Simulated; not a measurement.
# Li2Pd: where the electrons are, part 2 of 2

For Li2Pd at its listed geometry, this session asks how the density differs from that of free atoms, which states sit where, how the functional moves the density, how compression changes the bonding charge, how the density follows a moved atom and where an added electron goes.

DFT PBEsol, scalar-relativistic, plane waves, PAW. Earlier steps stand in the parts before.

**6. The cell at 90 % of its volume**

Fractional coordinates and the k mesh are kept.

Contents of input.yaml:

```yaml
crystal:
  lattice:
    - [4.0762961818, 0.0, 0.0]
    - [-2.0381480909, 3.5301760468, 0.0]
    - [0.0, 0.0, 2.6299930837]
  atoms:
    - { symbol: Li, position: [0.3333333333, 0.6666666667, 0.5] }
    - { symbol: Li, position: [0.6666666667, 0.3333333333, 0.5] }
    - { symbol: Pd, position: [0.0, 0.0, 0.0] }
basis:
  ecutwfc: 500
  fft_grid_basis: typed
kpoints:
  mp_grid: { grid: [9, 9, 12] }
hamiltonian:
  xc: pbesol
  pseudopotentials: { kind: paw }
scf:
  occupations: { method: gaussian, width: 0.05 }
output:
  forces: true
  stress: true
  eigenvalues: true
  bader: true
  write_density: true
  volumetric_format: npy
  elf: true
```

Run with:

```bash
$ dft run input.yaml --threads 1 --pin off --max-ram 2560MiB --backend cpu --events-out ev --progress --plain --runs-dir out
```

Standard output:

```text
Warning: RAYON_NUM_THREADS=1 ignored (pool sized by the plan → 1); use --threads N
Engine: dft, aarch64-unknown-linux-gnu
Pseudopotentials: kind: paw
Pseudopotential: Li, paw, valence charge 3, recommended cutoff 420 eV (normal), Li.paw
Pseudopotential: Pd, paw, valence charge 18, recommended cutoff 420 eV (normal), Pd.paw
Functional definition: PBEsol
  exchange = pbesol_x
  correlation = pbesol_c
Crystal: 3 atoms, lattice volume = 37.846 Å³
Basis set: ecut = 500 eV, 963 PW (Γ), exchange–correlation on 60×60×40 points (8 copies of the dense FFT grid, shifted against one another)
Bands: 16, of which v1, the nominal top of the filled ones, is band 12 counted from 1 (11 counted from 0)
Symmetry: 24 space group operations
Space group: P6/mmm (ITA 191), of the structure as read, at distance tolerance 3.4e-5 Å
k-points: 84 of 972
Non-local potential: Li, projectors of the file, l = 0: 3, l = 1: 2, l = 2: 1
Non-local potential: Pd, projectors of the file, l = 0: 2, l = 1: 2, l = 2: 2, l = 3: 1
PAW form: soft (Blöchl's): semilocal exchange-correlation on the pseudo side does not see the compensation charge
PAW frozen core: Pd, regenerated for the run's functional, and the local potential with it (the file was generated under x = pbe(κ = 0.804, μ = 0.2195149727645171), c = pbe(β = 0.06672455060314922))
PAW one-centre angular grid: Li, 110 points (default); XC on 64 Gauss nodes
PAW one-centre angular grid: Pd, 590 points (default); XC on 64 Gauss nodes
Initial density: superposition of atomic densities (neutral atoms: chi_scale 0, normalization atom), corrected by the library's trained network
Initial wavefunctions: pseudopotential atomic-orbital guess
Functional: x = pbesol(κ = 0.804, μ = 0.12345679012345678), c = pbesol(β = 0.046)
SCF iter   1: F=—  HF=-7313.597115 eV  |F-HF|=—  |Δ(HF+E_count)|=         —  Δρ=6.48e-3  dr2=1.38e-2  ethr=1.77e-3  ⟨swp⟩=5.3  Hψ=6226  notcnv=0
preconditioner: auto → none  [metal: Δε(μ)=0.011 eV  Ē_g=7.920 eV  σ=0.050 eV  W_gap=0.12  n_scr=8 (ndim 8)  ℏωp=20.9 eV  f_vac=0.000  D(μ)=1.65/eV (n_scr^D=8)  sad-step TF]
SCF iter   2: F=—  HF=-7313.594351 eV  |F-HF|=—  |Δ(HF+E_count)|=   2.76e-3  Δρ=3.04e-3  dr2=3.40e-3  ethr=5.76e-5  ⟨swp⟩=1.7  Hψ=2136  notcnv=0  defer=8
SCF iter   3: F=—  HF=-7313.593542 eV  |F-HF|=—  |Δ(HF+E_count)|=   8.09e-4  Δρ=3.26e-4  dr2=4.56e-5  ethr=1.42e-5  ⟨swp⟩=2.6  Hψ=2045  notcnv=0  defer=8
SCF iter   4: F=—  HF=-7313.593542 eV  |F-HF|=—  |Δ(HF+E_count)|=   2.20e-9  Δρ=6.65e-5  dr2=1.13e-6  ethr=1.90e-7  ⟨swp⟩=2.4  Hψ=1923  notcnv=0  defer=8
iter 5 did not close the SCF: its close was put off for the readings that it lacked (scf_convergence_deferred on its scf_iter line)
SCF iter   5: F=-7313.593542 eV  HF=-7313.593542 eV  |F-HF|=4.08e-9  |Δ(HF+E_count)|=   3.13e-7  Δρ=7.91e-6  dr2=1.16e-8  ethr=4.71e-9  ⟨swp⟩=2.1  Hψ=2070  notcnv=0  defer=8
SCF iter   6: F=-7313.593542 eV  HF=-7313.593542 eV  |F-HF|=5.11e-10  |Δ(HF+E_count)|=   4.71e-9  Δρ=1.37e-6  dr2=7.02e-10  ethr=4.83e-11  ⟨swp⟩=1.6  Hψ=4219  notcnv=0
SCF 1 converged in 6 iterations: F = -7313.593542 eV  dr2 = 7.02e-10
SCF converged after 6 iterations
Free energy (F): -7313.593542 eV
Harris-Foulkes:  -7313.593542 eV  (|F-HF|=5.11e-10)
Internal energy: -7313.591652 eV  (E = F + TS)
E sigma→0 (E₀):  -7313.592597 eV
Entropy (-TS):   -0.001890 eV (-0.630 meV/atom)
Fermi energy:    9.674755 eV
--- Per-component energies (eV) ---
  E_band       = -447.639353
  E_kinetic    = 563.258659
  E_local      = -2923.718001  (includes V_loc(G=0)·N_el)
  E_nonlocal   = 152.455081
  E_hartree    = 1177.810061
  E_xc         = -190.352866
  E_vxc        = -240.600445  (∫ρ·V_xc dr)
  E_paw        = -3724.808862  (= ΣΔE_a)
  E_vpaw       = -354.656206  (= ΣTr[D̂ρ^β])
  E_aug_tail   = -0.000103  (compensation charges beyond the density's cutoff)
  E_ewald      = -2368.538145
  E_core_change = 0.302524  (= ΣΔE_core)
  E_smearing   = -0.001890  (= −TS)
  E_closure    = 0.000000  (closes the sum)
  Σ components = -7313.593542   (vs F -7313.593542, Δ=0.00e0)
--- Forces (eV/Å), atoms counted from 1 ---
  atom   1  Li    -0.00000000     0.00000000     0.00000000
  atom   2  Li     0.00000000    -0.00000000     0.00000000
  atom   3  Pd     0.00000000     0.00000000     0.00000000
  max |Σ_I F_I| component: 4.63e-18 eV/Å
--- Stress (GPa, compression-positive) ---
        4.476605      -0.000000       0.000000
       -0.000000       4.476605       0.000000
        0.000000       0.000000       5.244564
  P = ⅓ Tr σ = 4.7326 GPa (47.326 kbar)
--- Band table (eV; the first three rows and the last of 84) ---
  k-point 0: bands = ["-74.4172", "-40.1623", "-40.1623", "-40.0186", "-35.4465", "-35.3036", "4.1282", "5.5436", "6.3545", "6.3545", "8.5245", "8.5245", "14.0344", "14.0344", "15.6063", "15.6063"]
  k-point 1: bands = ["-74.4150", "-40.1599", "-40.1599", "-40.0427", "-35.4438", "-35.3016", "4.3023", "5.6661", "6.4127", "6.4127", "8.2771", "8.2771", "14.4030", "14.4030", "15.6464", "15.6464"]
  k-point 2: bands = ["-74.4088", "-40.1535", "-40.1535", "-40.1081", "-35.4366", "-35.2962", "4.7448", "6.0814", "6.5761", "6.5761", "7.7051", "7.7051", "15.3482", "15.3482", "15.7637", "15.7637"]
  k-point 83: bands = ["-74.3834", "-40.3707", "-40.1285", "-40.1285", "-35.3414", "-35.3414", "5.7438", "5.7438", "7.2531", "7.2531", "8.5159", "11.0530", "11.8987", "11.8987", "15.5151", "17.0029"]
--- Bader charges: 3 sites ---
  site symbol  charge [e]  shift [e]
     0     Li      0.8135     0.0007
     1     Li      0.8135     0.0007
     2     Pd     -1.6269     0.0013
  estimated error of the sums over rays = 6.4e-5 e
```

Wall time 34 s (1 thread of Arm Neoverse N1, shared host); peak memory 0.34 GiB.

Deformation density at this volume.

Deformation density in a lattice plane of the grid's cell (edges 4.08 and 4.08 Å, at 0.500 of the third edge), which holds Li.

Ten even steps from '0' (-50.63 × 10⁻³ e/Å³) to '9' (56.64 × 10⁻³ e/Å³):
```
999998876544455678999999
999998765444456678999999
999887654434456788999999
998876543333456778999999
887765432123456778899999
776554310023456677888888
665443200123455667777777
554433211234455566666666
444433333344445555555555
444444444444444444444444
455555555554444333333444
566666666555443211233445
677777776655432100234456
788888877665432001345567
899999887765432123456778
999999987765433334567889
999999988765443445678899
999999987665444456789999
999999987655444567889999
999999877654445677899999
```
Columns run along the first of these edges and rows up along the second, over one cell in 24 and 20 even steps from the bottom left corner. Atoms in the plane (fractional): Li at (0.33, 0.67), Li at (0.67, 0.33).

**Describe the bonding charge.**

- Li–Li (2.35 Å): Δρ is about zero at the midpoint.
- Pd–Pd (2.63 Å): Δρ is +0.06 e/Å³ at the midpoint.
- Li–Pd (2.70 Å): Δρ is +0.03 e/Å³ at the midpoint.
- The rearranged charge, half the integral of |Δρ|, is about 0.17 e an atom.
- Bader charges: Li +0.81 and Pd −1.63 e.

**7. Moving Li2 by 0.10 Å**

The shift is (0.058, -0.081, -0.006) Å; all periodic copies of the atom move with it.

Contents of input.yaml:

```yaml
crystal:
  lattice:
    - [4.222, 0.0, 0.0]
    - [-2.111, 3.6563592548, 0.0]
    - [0.0, 0.0, 2.724]
  atoms:
    - { symbol: Li, position: [0.3333333333, 0.6666666667, 0.5] }
    - { symbol: Li, position: [0.6692368877, 0.3110860973, 0.4976622201] }
    - { symbol: Pd, position: [0.0, 0.0, 0.0] }
basis:
  ecutwfc: 500
  fft_grid_basis: typed
kpoints:
  mp_grid: { grid: [9, 9, 12] }
hamiltonian:
  xc: pbesol
  pseudopotentials: { kind: paw }
scf:
  occupations: { method: gaussian, width: 0.05 }
output:
  forces: true
  stress: true
  eigenvalues: true
  bader: true
  write_density: true
  volumetric_format: npy
```

Run with:

```bash
$ dft run input.yaml --threads 1 --pin off --max-ram 2560MiB --backend cpu --events-out ev --progress --plain --runs-dir out
```

Standard output, cut to the lines that bear on the results:

```text
Warning: RAYON_NUM_THREADS=1 ignored (pool sized by the plan → 1); use --threads N
[...]
[... 4 set-up lines as earlier in the session ...]
[...]
Crystal: 3 atoms, lattice volume = 42.051 Å³
Basis set: ecut = 500 eV, 1071 PW (Γ), exchange–correlation on 64×64×40 points (8 copies of the dense FFT grid, shifted against one another)
Bands: 16, of which v1, the nominal top of the filled ones, is band 12 counted from 1 (11 counted from 0)
Symmetry: 1 space group operations
Space group: P1 (ITA 1), of the structure as read, at distance tolerance 3.5e-5 Å
k-points: 487 of 972 (time reversal used)
[...]
SCF converged after 6 iterations
Free energy (F): -7313.606537 eV
[...]
E sigma→0 (E₀):  -7313.605712 eV
Entropy (-TS):   -0.001649 eV (-0.550 meV/atom)
Fermi energy:    8.347074 eV
[...]
--- Forces (eV/Å), atoms counted from 1 ---
  atom   1  Li     0.10988482    -0.18401215     0.00368073
  atom   2  Li    -0.18955205     0.27679764     0.00119926
  atom   3  Pd     0.07948464    -0.09255301    -0.00487993
[...]
--- Stress (GPa, compression-positive) ---
       -1.702102       0.428934      -0.002138
        0.428934      -0.345880       0.001265
       -0.002138       0.001265      -3.173170
  P = ⅓ Tr σ = -1.7404 GPa (-17.404 kbar)
--- Band table (eV; the first three rows and the last of 487) ---
  k-point 0: bands = ["-75.5062", "-41.2652", "-41.2384", "-41.1550", "-36.8707", "-36.7658", "3.1684", "4.7045", "5.3972", "5.4397", "7.2408", "7.2801", "12.3294", "12.6703", "13.7262", "14.0580"]
[...]
--- Bader charges: 3 sites ---
  site symbol  charge [e]  shift [e]
     0     Li      0.8237     0.0006
     1     Li      0.8235     0.0006
     2     Pd     -1.6472     0.0012
  estimated error of the sums over rays = 6.2e-5 e
```

Run time: 84 s. Hardware: 1 thread of Arm Neoverse N1, shared host; peak memory 0.66 GiB.

Change of the density less the rigid motion of the neutral atom's own density.

About 0.03 e is rearranged in the cell. The largest gain outside the cores, 0.005 e/Å³, lies 1.0 Å from a Pd nucleus, and the largest loss, 0.004 e/Å³, 1.0 Å from a Pd nucleus.

The force on it changes by 0.33 eV/Å along the move, against it: a stiffness of about 3.3 eV/Å² for this sublattice shift.

**8. Adding 0.1 electron a cell**

A uniform background keeps the cell neutral, and the atoms stay fixed.

Contents of input.yaml:

```yaml
crystal:
  lattice:
    - [4.222, 0.0, 0.0]
    - [-2.111, 3.6563592548, 0.0]
    - [0.0, 0.0, 2.724]
  atoms:
    - { symbol: Li, position: [0.3333333333, 0.6666666667, 0.5] }
    - { symbol: Li, position: [0.6666666667, 0.3333333333, 0.5] }
    - { symbol: Pd, position: [0.0, 0.0, 0.0] }
total_charge: -0.1
basis:
  ecutwfc: 500
  fft_grid_basis: typed
kpoints:
  mp_grid: { grid: [9, 9, 12] }
hamiltonian:
  xc: pbesol
  pseudopotentials: { kind: paw }
scf:
  occupations: { method: gaussian, width: 0.05 }
output:
  forces: true
  stress: true
  eigenvalues: true
  bader: true
  write_density: true
  volumetric_format: npy
```

Run with:

```bash
$ dft run input.yaml --threads 1 --pin off --max-ram 2560MiB --backend cpu --events-out ev --progress --plain --runs-dir out
```

Standard output, cut to the lines that bear on the results:

```text
Warning: RAYON_NUM_THREADS=1 ignored (pool sized by the plan → 1); use --threads N
[...]
[... 4 set-up lines as earlier in the session ...]
[...]
Crystal: 3 atoms, lattice volume = 42.051 Å³
Basis set: ecut = 500 eV, 1071 PW (Γ), exchange–correlation on 64×64×40 points (8 copies of the dense FFT grid, shifted against one another)
Bands: 17, of which v1, the nominal top of the filled ones, is band 12 counted from 1 (11 counted from 0)
[... 2 set-up lines as earlier in the session ...]
k-points: 84 of 972
[...]
SCF iter   1: F=—  HF=-7312.925134 eV  |F-HF|=—  |Δ(HF+E_count)|=         —  Δρ=3.81e-2  dr2=8.32e-1  ethr=1.77e-3  ⟨swp⟩=5.1  Hψ=6731  notcnv=0
[...]
Free energy (F): -7312.785834 eV
[...]
E sigma→0 (E₀):  -7312.785147 eV
Entropy (-TS):   -0.001373 eV (-0.458 meV/atom)
Fermi energy:    8.410430 eV
[...]
--- Forces (eV/Å), atoms counted from 1 ---
  atom   1  Li    -0.00000000     0.00000000     0.00000000
  atom   2  Li     0.00000000    -0.00000000    -0.00000000
  atom   3  Pd     0.00000000     0.00000000     0.00000000
[...]
--- Stress (GPa, compression-positive) ---
       -3.091379      -0.000000       0.000000
       -0.000000      -3.091379      -0.000000
        0.000000      -0.000000      -4.453985
  P = ⅓ Tr σ = -3.5456 GPa (-35.456 kbar)
--- Band table (eV; the first three rows and the last of 84) ---
  k-point 0: bands = ["-75.5015", "-41.2518", "-41.2518", "-41.1433", "-36.8830", "-36.7809", "3.1233", "4.6977", "5.3958", "5.3958", "7.2597", "7.2597", "12.4608", "12.4608", "13.8320", "13.8320", "17.3035"]
[...]
--- Bader charges: 3 sites ---
  site symbol  charge [e]  shift [e]
     0     Li      0.8192     0.0006
     1     Li      0.8192     0.0006
     2     Pd     -1.7384     0.0012
  estimated error of the sums over rays = 5.8e-5 e
```

It took 31 s on 1 thread of Arm Neoverse N1, shared host; peak memory 0.34 GiB.

Change of density for each electron added.

Density after less before, for each carrier, in a lattice plane of the grid's cell (edges 4.22 and 4.22 Å, at 0.500 of the third edge), which holds Li.

Values in 10⁻³ per Å³, 12 rows by 12 columns:
```
27.53 25.89 24.92 24.61 23.45 21.58 21.58 23.45 24.61 24.92 25.89 27.53
25.44 24.92 24.40 22.03 16.33 13.15 16.33 22.03 24.40 24.92 25.44 25.89
24.93 24.61 22.03 13.92 15.41 15.41 13.92 22.03 24.61 24.93 24.92 24.92
24.84 23.45 16.33 15.41 33.63 15.41 16.33 23.45 24.84 24.61 24.40 24.61
24.14 21.58 13.15 15.41 15.41 13.15 21.58 24.14 23.45 22.03 22.03 23.45
23.59 21.58 16.33 13.92 16.33 21.58 23.59 21.58 16.33 13.92 16.33 21.58
24.14 23.45 22.03 22.03 23.45 24.14 21.58 13.15 15.41 15.41 13.15 21.58
24.84 24.61 24.40 24.61 24.84 23.45 16.33 15.41 33.63 15.41 16.33 23.45
24.93 24.92 24.92 24.93 24.61 22.03 13.92 15.41 15.41 13.92 22.03 24.61
25.44 25.89 25.44 24.92 24.40 22.03 16.33 13.15 16.33 22.03 24.40 24.92
27.53 27.53 25.89 24.92 24.61 23.45 21.58 21.58 23.45 24.61 24.92 25.89
28.88 27.53 25.44 24.93 24.84 24.14 23.59 24.14 24.84 24.93 25.44 27.53
```
Columns run along the first of these edges and rows up along the second, over one cell in 12 and 12 even steps from the bottom left corner. Atoms in the plane (fractional): Li at (0.33, 0.67), Li at (0.67, 0.33).

**Where does the doped charge go?**

- In space (atomic cells sized by Bader volumes, not orbital character) the change of density that the added electron brings, screening included, divides as Pd about 85 % and Li about 15 %; this need not match the band edge's orbital character.
- Outside the cores it is densest at the edge of the Pd core regions.
- There is almost no counter-flow of charge.

**9. Summary of results**

What follows sums up all 2 parts.

| quantity | value |
| --- | --- |
| gap on the mesh | none (metal) |
| pressure | -1.9 GPa |
| Bader charges | Li +0.82, Pd -1.65 e |
| the states at the Fermi level | Li 2s (70 %) and Pd 4d (30 %) |
| with r2SCAN | gap none (metal), -0.9 GPa, 40 s against 32 s |
| at 90 % volume | 4.7 GPa, gap none (metal), Bader Li +0.81, Pd -1.63 e |
| stiffness against the shift of Li2 | 3.3 eV/Å² |

In space (atomic cells sized by Bader volumes, not orbital character) the change of density that the added electron brings, screening included, divides as Pd about 85 % and Li about 15 %; this need not match the band edge's orbital character.
